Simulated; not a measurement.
# TiCO (singlet): trial inputs and their diagnosis

4 inputs are run for TiCO (singlet) as typed; the log has to tell whether the result can be used and what must change.

Program: an electronic-structure code, Gaussian basis. Level of theory: the settings change from run to run. These are calculated values, not measurements.

15 further runs of the same task are left out: 6 that didn't finish, 9 set aside as unsound or not needed. Runs told in other sessions of the task aren't counted.

**1. The geometry**

The geometry is a PBE0/def2-TZVP stationary point (not a proven minimum).

3 atoms, charge 0, spin multiplicity 1.

Atoms are counted from 1 here; the program's logs count them from 0.

Bond lengths: Ti1–C2 2.058 Å, Ti1–O3 1.942 Å, C2–O3 1.221 Å. Angles: C2–Ti1–O3 35.4°, Ti1–C2–O3 67.1°, Ti1–O3–C2 77.5°.

**2. Try 1**

in.yaml

```yaml
crystal:
  periodic: [false, false, false]
  atoms:
    - {symbol: Ti, position_ang: [0.000000, -0.007338, 0.700831]}
    - {symbol: C, position_ang: [0.000000, -0.683643, -1.242411]}
    - {symbol: O, position_ang: [0.000000, 0.535162, -1.164071]}
basis:
  gaussian: {orbitals: def2-SVP}
correlation: {method: sc_nevpt2, electrons: valence, active_space: {window: {electrons: 2, orbitals: 2}, places: [1, 2]}}
scf: {lower_state_search: full}
```

Command:

```
$ dft run in.yaml --threads 1 --pin off --events-out ev --progress --plain --max-ram 2393MiB
```

Log:

```text
Error: invalid value for `correlation.active_space`: name one of window, places and ras
```

It took 0.03 s on 1 thread of Arm Neoverse V2, shared host.

Diagnosis: The run was refused. The active space is defined twice. Cure: keep one definition.

**3. Try 2**

in.yaml

```yaml
crystal:
  periodic: [false, false, false]
  atoms:
    - {symbol: Ti, position_ang: [0.000000, -0.007338, 0.700831]}
    - {symbol: C, position_ang: [0.000000, -0.683643, -1.242411]}
    - {symbol: O, position_ang: [0.000000, 0.535162, -1.164071]}
basis:
  gaussian: {orbitals: STO-3G}
correlation: {active_space: {ras: {orbitals: [18, 0, 10], electrons: 37, max_holes: 2, max_particles: 2}, fixed_orbitals: true}}
accuracy: high
```

The command is unchanged.

Log:

```text
Functional definition: HF
  name "HF"
  cite "Fock, Z. Phys. 61, 126 (1930) doi:10.1007/BF01340294"
  parent pbe
  exchange = exact_x
  correlation = 0
586 factors; integrals over basis functions are off by at most 3.4e-9 eV
mean field evaluation 1: about -25870.1875 eV, gradient 2.9e1 eV
mean field evaluation 2: about -25870.3307 eV, gradient 2.9e1 eV
mean field evaluation 4: about -25874.0400 eV, gradient 2.6e0 eV
mean field evaluation 8: about -25874.1074 eV, gradient 2.4e-1 eV
mean field evaluation 16: about -25861.9896 eV, gradient 6.4e0 eV
mean field evaluation 32: about -25869.7108 eV, gradient 1.3e1 eV
mean field evaluation 64: about -25863.0116 eV, gradient 3.4e-5 eV
mean field evaluation 96: about -25870.2591 eV, gradient 7.1e-1 eV
mean field -25874.10878787 eV, -950.8559598533 hartree, gradient 9.0e-8 eV, S^2 0.000000; 5 other end points of the search recorded, 0 dependent functions left out
reference -25874.10878787 eV, -950.8559598533 hartree; 18, 18 occupied and 10, 10 virtual orbitals, 586 factors
Error: 37 electrons in 28 orbitals form no window around the highest filled level of the reference
```

Wall time 0.54 s (1 thread of Arm Neoverse V2, shared host).

Diagnosis: The run stopped with an error. The electron count of the restricted space is wrong. Cure: count the correlated electrons again.

**4. Try 3**

in.yaml

```yaml
crystal:
  periodic: [false, false, false]
  atoms:
    - {symbol: Ti, position_ang: [0.300000, -0.683643, -1.242411]}
    - {symbol: C, position_ang: [0.000000, -0.683643, -1.242411]}
    - {symbol: O, position_ang: [0.000000, 0.535162, -1.164071]}
basis:
  gaussian: {orbitals: STO-3G, fitting: {mean_field: def2-universal-jkfit}}
magnetization: {spin_polarized: false}
hamiltonian: {xc: {name: PBE0}, pseudopotentials: {relativity: scalar}}
correlation: {method: bccd, electrons: outside_noble_gas}
scf: {lower_state_search: full}
```

Launched as before.

Log, shortened:

```text
Functional definition: PBE0
  name "PBE0"
  cite "Adamo & Barone, J. Chem. Phys. 110, 6158 (1999) doi:10.1063/1.478522"
  cite "Perdew, Burke & Ernzerhof, Phys. Rev. Lett. 77, 3865 (1996) doi:10.1103/PhysRevLett.77.3865"
  parent pbe
[...]
416 factors; integrals over basis functions are off by at most 1.1e-2 eV
[...]
mean field -24485.42749769 eV, -899.8228637212 hartree, gradient 4.0e-7 eV, S^2 0.000000; 3 other end points of the search recorded, 0 dependent functions left out; unrestricted orbitals would lower it
unrestricted determinant -24449.11550342 eV, -898.4884225452 hartree, S^2 0.8512
11 core orbitals not correlated: weight in the atoms' cores, before any rotation towards them, 0.956 or more for the frozen orbitals, at most 0.021 for the correlated occupied ones
reference -24447.80720359 eV, -898.4403434130 hartree; 7, 7 occupied and 10, 10 virtual orbitals, 416 factors
second order -5.60874064 eV of doubles, -0.28400582 eV of singles
cycle   1  -4.16112719 eV  change     1.7e0 eV  update   2.3e-1
[...]
cycle  13  -5.25975695 eV  change    1.2e-5 eV  update   7.8e-6
WARN: the results are in doubt because among natural orbitals full CI differs from the method by -0.250 eV
Total energy: -24453.06696054 eV, -898.6336359158 hartree
Relativity: scalar
In doubt: among natural orbitals full CI differs from the method by -0.250 eV
```

Wall time 1.7 s (1 thread of Arm Neoverse V2, shared host).

What is wrong: The run converged, which proves nothing about the input. One atom lies on top of another. The shortest distance is 0.30 Å, against 1.22 Å in the geometry of step 1. Its energy belongs to another geometry. Fix: restore its position.

**5. Try 4**

in.yaml

```yaml
crystal:
  periodic: [false, false, false]
  atoms:
    - {symbol: Ti, position_ang: [0.300000, -0.683643, -1.192411]}
    - {symbol: C, position_ang: [0.000000, -0.683643, -1.242411]}
    - {symbol: O, position_ang: [0.000000, 0.535162, -1.164071]}
basis:
  gaussian: {orbitals: "6-31G*"}
magnetization: {spin_polarized: true, initial_magnetization: 0}
correlation: {method: ccsd, electrons: outside_noble_gas}
output: {forces: true}
```

Launched as before.

Log, shortened:

```text
Functional definition: HF
  name "HF"
  cite "Fock, Z. Phys. 61, 126 (1930) doi:10.1007/BF01340294"
  parent pbe
[...]
639 factors; integrals over basis functions are off by at most 7.7e-4 eV
[...]
mean field -24846.04511462 eV, -913.0753167081 hartree, gradient 1.6e-6 eV, S^2 1.016152; 21 other end points of the search recorded, 0 dependent functions left out
determinant -24846.04511462 eV, -913.0753167081 hartree, with singles and doubles -24855.19403474 eV, -913.4115333210 hartree
determinant -24845.54228168 eV, -913.0568379383 hartree, with singles and doubles -24855.67977931 eV, -913.4293841049 hartree
determinant -24842.65200572 eV, -912.9506222557 hartree, with singles and doubles -24852.31744760 eV, -913.3058206936 hartree
determinant -24842.61971322 eV, -912.9494355285 hartree, with singles and doubles -24852.41204921 eV, -913.3092972385 hartree
[...]
determinant -24845.54228168 eV, -913.0568379383 hartree, with singles and doubles -24855.67550608 eV, -913.4292270665 hartree
11 core orbitals not correlated: weight in the atoms' cores, before any rotation towards them, 0.746 or more for the frozen orbitals, at most 0.226 for the correlated occupied ones
reference -24845.54228168 eV, -913.0568379383 hartree; 7, 7 occupied and 48, 48 virtual orbitals, 639 factors
second order -10.35591530 eV of doubles, -0.00000000 eV of singles
cycle   1  -10.13322497 eV  change   -5.6e-7 eV  update   2.6e-6
cycle   2  -10.13322474 eV  change    2.2e-7 eV  update   1.6e-6
[...]
Total energy: -24855.67550642 eV, -913.4292270790 hartree
Atom 0 at     0.300000    -0.683643    -1.192411 Å, force  9517.332373     4.585116  1586.516775 eV/Å
Atom 1 at     0.000000    -0.683643    -1.242411 Å, force -9518.460965   -43.026591 -1589.175741 eV/Å
Atom 2 at     0.000000     0.535162    -1.164071 Å, force     1.128592    38.441475     2.658966 eV/Å
Dipole moment:     0.171979     0.014822     0.029616 e Å
```

Wall time 30 s (1 thread of Arm Neoverse V2, shared host); peak memory 0.25 GiB.

What is wrong: The run converged, which proves nothing about the input. One atom lies on top of another. The shortest distance is 0.30 Å, against 1.22 Å in the geometry of step 1. Its energy belongs to another geometry. Cure: restore its position.

**6. How the runs ended**

| try | level | ended | cause | time |
| --- | --- | --- | --- | --- |
| 1 | NEVPT2(2,2)/def2-SVP | refused | the active space is defined twice | 0.03 s |
| 2 | CISD/STO-3G | stopped by an error | the electron count of the restricted space is wrong | 0.54 s |
| 3 | BCCD/STO-3G | converged | one atom lies on top of another | 1.7 s |
| 4 | CCSD on UHF/6-31G* | converged | one atom lies on top of another | 30 s |

1 refused, 1 stopped by an error, 2 converged. The input that converges on a wrong geometry or spin is the dangerous one: no error points at it, so geometry and ⟨S²⟩ have to be checked.
